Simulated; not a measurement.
# InSnTe2 (R-3m): notebook, part 2 of 2

Earlier steps stand in the parts before.

## 3. Phonons, PBEsol

input.yaml reads:

```yaml
crystal:
  lattice:
    - [2.2324307581, 1.2888944991, 7.2283403841]
    - [-2.2324307581, 1.2888944991, 7.2283403841]
    - [0.0, -2.5777889983, 7.2283403841]
  atoms:
    - { symbol: Te, position: [0.25087721, 0.25087721, 0.25087721] }
    - { symbol: Te, position: [0.74912279, 0.74912279, 0.74912279] }
    - { symbol: Sn, position: [0.5, 0.5, 0.5] }
    - { symbol: In, position: [0.0, 0.0, 0.0] }
hamiltonian:
  xc: pbesol
  pseudopotentials: { kind: paw }
kpoints:
  mp_grid: { grid: [6, 6, 6] }
scf:
  occupations: { method: fermi_dirac, width: 0.05 }
phonons:
  method: dfpt
```

Potentials or basis: built-in PAW.

On the command line:

```sh
$ dft run input.yaml --threads 2 --pin off --max-ram 5632MiB --backend cpu --events-out ev --progress --plain --runs-dir out
```

The log of the run:

```text
Warning: RAYON_NUM_THREADS=2 ignored (pool sized by the plan → 2); use --threads N
Engine: dft, x86_64-unknown-linux-gnu
Pseudopotentials: kind: paw
Pseudopotential: Te, paw, valence charge 16, recommended cutoff 420 eV (normal), Te.paw
Pseudopotential: Sn, paw, valence charge 14, recommended cutoff 420 eV (normal), Sn.paw
Pseudopotential: In, paw, valence charge 13, recommended cutoff 420 eV (normal), In.paw
Functional definition: PBEsol
  exchange = pbesol_x
  correlation = pbesol_c
Crystal: 4 atoms, lattice volume = 124.792 Å³
Basis set: ecut = 420 eV, 2461 PW (Γ), exchange–correlation on 108×108×108 points (8 copies of the dense FFT grid, shifted against one another)
Bands: 36, of which v1, the nominal top of the filled ones, is band 30 counted from 1 (29 counted from 0)
Symmetry: 12 space group operations
k-points: 68 of 216 (irreducible under 2 space group operations, time reversal used)
[... 47 lines left out ...]
  E_ewald      = -5674.027171
  E_core_change = 1.270373  (= ΣΔE_core)
  E_smearing   = -0.016927  (= −TS)
  E_closure    = 0.000000  (closes the sum)
  Σ components = -25279.296742   (vs F -25279.296742, Δ=0.00e0)
--- Band table (eV; the first three rows and the last of 68) ---
  k-point 0: bands = ["-27.7617", "-27.7617", "-27.7616", "-27.7616", "-27.7573", "-27.7573", "-27.7563", "-27.7563", "-27.7544", "-27.7541", "-12.5344", "-12.5344", "-12.5284", "-12.5227", "-12.5227", "-5.4822", "-5.4822", "-5.4516", "-5.4393", "-5.4393", "-3.3653", "-2.1932", "1.5787", "5.5971", "7.3081", "7.3081", "7.3816", "7.5972", "7.5972", "9.6208", "10.1630", "10.2013", "10.2013", "13.3830", "13.5213", "13.5213"]
  k-point 1: bands = ["-27.7618", "-27.7616", "-27.7615", "-27.7614", "-27.7573", "-27.7572", "-27.7564", "-27.7563", "-27.7543", "-27.7540", "-12.5367", "-12.5339", "-12.5273", "-12.5229", "-12.5214", "-5.5015", "-5.4791", "-5.4479", "-5.4412", "-5.4365", "-3.1639", "-2.0762", "1.7841", "4.5091", "6.0080", "7.0141", "7.2220", "7.2304", "8.3324", "8.7845", "10.8503", "10.8877", "11.3951", "12.9285", "13.1051", "13.1828"]
  k-point 2: bands = ["-27.7618", "-27.7616", "-27.7611", "-27.7611", "-27.7572", "-27.7570", "-27.7567", "-27.7565", "-27.7540", "-27.7538", "-12.5414", "-12.5334", "-12.5264", "-12.5220", "-12.5181", "-5.5405", "-5.4758", "-5.4495", "-5.4350", "-5.4279", "-2.6212", "-1.8802", "1.9471", "3.5124", "4.6335", "6.5097", "6.7490", "6.7742", "7.5554", "8.2828", "11.3498", "11.8062", "12.2512", "12.6955", "13.0422", "13.6726"]
  k-point 67: bands = ["-27.7617", "-27.7617", "-27.7617", "-27.7617", "-27.7568", "-27.7568", "-27.7567", "-27.7567", "-27.7542", "-27.7542", "-12.5344", "-12.5344", "-12.5283", "-12.5227", "-12.5227", "-5.4822", "-5.4822", "-5.4512", "-5.4393", "-5.4393", "-2.9748", "-2.7978", "2.6598", "3.9586", "7.3454", "7.3454", "7.4688", "7.4688", "8.6291", "8.9842", "10.9327", "10.9327", "11.4175", "11.6275", "12.0640", "12.0640"]
--- Phonons (Γ-DFPT): 6 representative perturbations + reference, on 68 of 216 k-points (Σ response iterations 18) ---
  k mesh reduced under 2 symmetry operations, with k and −k counted as one. Each operation leaves every solved perturbation unchanged. A smaller set is not used because it would not reduce the number of displacements times k-points to solve
  ASR residual: 2.177e-4 → 0.000e0 eV/Å²; symmetrization residual: 2.096e-4 eV/Å²
  ASR residual per site (eV/Å²): 7.82e-5 7.82e-5 2.18e-4 1.50e-4
  Γ frequencies (cm⁻¹): 0.00 0.00 0.00 63.22 63.22 68.33 76.35 76.35 91.70 91.70 98.39 115.97
  non-analytic LO–TO correction: not included (Born effective charges unavailable; polar crystals: no LO–TO splitting at Γ)
```

second_order_force_constants.tsv:

```text
# format = dft-second-order-force-constants/2
# a1_ang = 2.232430758097487e0 1.2888944991181177e0 7.228340384102972e0
[... 42 lines left out ...]
1	1	0	0	0	1	2.4207253841119214e0	3.1225744164998396e-31	-9.704889656678709e-23	3.1225744164998383e-31	2.4207253841119196e0	-9.38698253760858e-13	-9.704889656678709e-23	-9.38698253760858e-13	2.827917473339344e0
[... 8 lines left out ...]
3	2	0	0	0	2	-8.032140299645353e-1	-5.546678239835239e-31	2.121063524823397e-22	-1.0887923952269173e-30	-8.032140299645346e-1	3.392024316441947e-12	8.511242711833398e-22	3.3920243154702856e-12	-2.2743745059456586e0
3	3	0	0	0	3	1.6781584591780037e0	1.0846837446788912e-30	-6.078162872692956e-22	1.0846837446788912e-30	1.6781584591780025e0	-2.762956518401404e-12	-6.078162872692958e-22	-2.7629565184014043e-12	2.876516438850942e0
```

It took 2 min on 2 threads of AMD EPYC 7R13 (Zen 3), shared host; peak memory 1.6 GiB.

What came out:

```yaml
Free_energy: -25279.2967 eV
Band_gap_on_the_k_mesh: none (metal or under the smearing width)
Highest_phonon_frequency_at_Γ: 116 cm⁻¹
```

Levels at points of the mesh, in eV from the Fermi level:
| k point | band 26 | band 27 | band 28 | band 29 | band 30 | band 31 | band 32 | band 33 | band 34 | band 35 |
| --- | --- | --- | --- | --- | --- | --- | --- | --- | --- | --- |
| (0.00, 0.00, 0.00) | -1.63 | -1.56 | -1.34 | -1.34 | 0.68 | 1.22 | 1.26 | 1.26 | 4.44 | 4.58 |
| (0.00, 0.00, -0.50) | -3.40 | -2.63 | -2.39 | -1.71 | -1.40 | 3.10 | 3.17 | 3.52 | 4.16 | 4.76 |
| (0.00, -0.50, 0.00) | -3.40 | -2.63 | -2.39 | -1.71 | -1.40 | 3.10 | 3.17 | 3.52 | 4.16 | 4.76 |
| (0.00, -0.50, -0.50) | -3.20 | -3.14 | -1.32 | -1.29 | 0.75 | 1.28 | 1.34 | 1.40 | 2.72 | 5.94 |
| (-0.50, -0.50, 0.00) | -3.20 | -3.14 | -1.32 | -1.29 | 0.75 | 1.28 | 1.34 | 1.40 | 2.72 | 5.94 |
| (-0.50, -0.50, -0.50) | -1.59 | -1.47 | -1.47 | -0.31 | 0.04 | 1.99 | 1.99 | 2.48 | 2.69 | 3.12 |

Phonon frequencies in cm⁻¹ (negative: imaginary):
```
              q point                        frequencies
(0.000, 0.000, 0.000)  0 0 0 63 63 68 76 76 92 92 98 116
```

Caveat: the PAW data sets come from PBE, with cores solved anew for the run's functional, which leaves a small shift of forces and pressure.
